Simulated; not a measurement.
# Ge2W: the effect of screening

Crystal: Ge2W.

```xyz
3
Lattice="-1.6600 1.6600 4.0960 1.6600 -1.6600 4.0960 1.6600 1.6600 -4.0960" Properties=species:S:1:pos:R:3 pbc="T T T"
W     0.0000    0.0000    0.0000
Ge    0.0000    0.0000    5.4616
Ge    0.0000    0.0000    2.7304
```

Alike in all runs:

* Program: an electronic-structure code
* Task: single point
* Functional: HSE06 form with a typed share of exact exchange
* Potentials or basis: built-in PAW
* Cutoff: 420 eV (not typed: the program's choice for these potentials)
* k mesh: 6 × 6 × 6
* Occupations: fermi-dirac, width 0.05 eV
* Spin: no spin polarisation
* Share of exact exchange: 0.25

```csv
screening,pressure (GPa),largest force (eV/Å)
0.1,-2.9,0.79
0.15,-2.6,0.78
0.2,-2.3,0.78
0.3,?,?
0.4,-0.7,0.72
0.6,0.8,0.68
```

What does the run with screening 0.3 give?

Pressure -1.5 GPa; largest force 0.75 eV/Å.

Worked out: A straight line through the other rows of the pressure, of slope 7.52 GPa per unit of screening, gives -1.5 GPa, against the run's -1.5. A parabola through the other rows of the largest force, of slope -0.228 eV/Å per unit of screening there, gives 0.75 eV/Å, against the run's 0.75.

Caveats: all runs use coarse meshes; the cell's inner coordinates are idealised or old, which leaves forces on the atoms; the PAW data sets come from PBE, with cores solved anew for the run's functional, which leaves a small shift of forces and pressure; the thresholds are loose for stress.

Timing: 6 timed runs behind this (inputs of 3 atoms) took 39 to 44 s of wall time each (median 41 s), on 2 threads of Intel Xeon 6975P-C (Granite Rapids). Launch command: `dft run input.yaml --threads 2 --pin off --max-ram 5632MiB --backend cpu --events-out ev --progress --plain --runs-dir out`. The hosts were shared, and the program was a development build.
